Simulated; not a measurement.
Program: an electronic-structure code.

Input file:

```yaml
accuracy: low
crystal:
  lattice:
    - [5.8016, 0.0, 0.0]
    - [-2.9008, 5.024333, 0.0]
    - [0.0, 0.0, 20.07375]
  atoms:
    - { symbol: W, position: [0.0, 0.0, 0.0498163] }
    - { symbol: C, position: [0.3333333, 0.1666667, 0.1202939] }
    - { symbol: W, position: [-0.0042901, -0.00535547, 0.18972581] }
    - { symbol: C, position: [0.33024942, 0.17063837, 0.25887831] }
    - { symbol: W, position: [-0.02151796, 0.00801395, 0.33479147] }
    - { symbol: C, position: [0.30413214, 0.16641153, 0.39011606] }
    - { symbol: W, position: [0.0, 0.5, 0.0498163] }
    - { symbol: C, position: [0.3333333, 0.6666667, 0.1202939] }
    - { symbol: W, position: [0.00456426, 0.49865576, 0.188407] }
    - { symbol: C, position: [0.31354341, 0.67343586, 0.25747348] }
    - { symbol: W, position: [0.00232393, 0.52062337, 0.33343512] }
    - { symbol: C, position: [0.34642852, 0.67601035, 0.4005021] }
    - { symbol: W, position: [0.5, 0.0, 0.0498163] }
    - { symbol: C, position: [0.8333333, 0.1666667, 0.1202939] }
    - { symbol: W, position: [0.49697443, -0.00799124, 0.18910727] }
    - { symbol: C, position: [0.83068082, 0.17840417, 0.25482245] }
    - { symbol: W, position: [0.48987774, 0.00508506, 0.33688671] }
    - { symbol: C, position: [0.84964694, 0.20253869, 0.39044517] }
    - { symbol: W, position: [0.5, 0.5, 0.0498163] }
    - { symbol: C, position: [0.8333333, 0.6666667, 0.1202939] }
    - { symbol: W, position: [0.51966338, 0.49807399, 0.19005435] }
    - { symbol: C, position: [0.83611837, 0.65917569, 0.25914311] }
    - { symbol: W, position: [0.49932931, 0.51173645, 0.33138302] }
    - { symbol: C, position: [0.80949579, 0.66281268, 0.39183516] }
    - { symbol: Si, position: [0.59538395, 0.68445668, 0.4595458] }
    - { symbol: Cl, position: [0.77119716, 0.98510552, 0.52782742] }
    - { symbol: Cl, position: [0.49416741, 0.35435353, 0.51848795] }
basis:
  ecutwfc: 500.0
kpoints:
  mp_grid: { grid: [2, 2, 1] }
hamiltonian:
  xc: r2scan
  pseudopotentials: { kind: paw, paw: { folder: soft_1 } }
scf:
  occupations: { method: fermi_dirac, width: 0.15 }
  lower_state_search: "off"
  max_iter: 94
md:
  timestep: 1
  n_steps: 25
  ensemble: nvt_langevin
  temperature: 1800.0
  initial_velocities: maxwell_boltzmann
  seed: 235673
  friction: 0.01
  constraints: [{ sites: [0, 1, 6, 7, 12, 13, 18, 19] }]
  dt: 0.5
```

Command:

```bash
$ dft run input.yaml --threads 4 --pin off --max-ram 10240MiB --backend cpu --events-out ev --progress --plain --runs-dir out
```

Problem. Does this input run?

Solution. The program refused the input.

```
Error: YAML parse error: error: line 55 column 3: unknown field `dt`, expected one of timestep, n_steps, ensemble, temperature, temperature_schedule, friction, pressure, stress_2d, fix_cell, beads, quantum_up_to, nose_hoover, initial_velocities, initial_site_velocities, seed, constraints, density_extrapolation, masses
  --> <input>:55:3
   |
53 |   friction: 0.01
54 |   constraints: [{ sites: [0, 1, 6, 7, 12, 13, 18, 19] }]
55 |   dt: 0.5
   |   ^ unknown field `dt`, expected one of timestep, n_steps, ensemble, temperature, temperature_schedule, friction, pressure, stress_2d, fix_cell, beads, quantum_up_to, nose_hoover, initial_velocities, initial_site_velocities, seed, constraints, density_extrapolation, masses
56 | checkpoint: { write: ck, compress: false, write_wavefunctions: fals…
```

Timing: the r2SCAN dynamics run behind this (27 atoms in its input) lasted 0.05 s of wall time on 4 threads of AMD EPYC 7B13 (Zen 3). The host was shared with other jobs. The program was a development build.
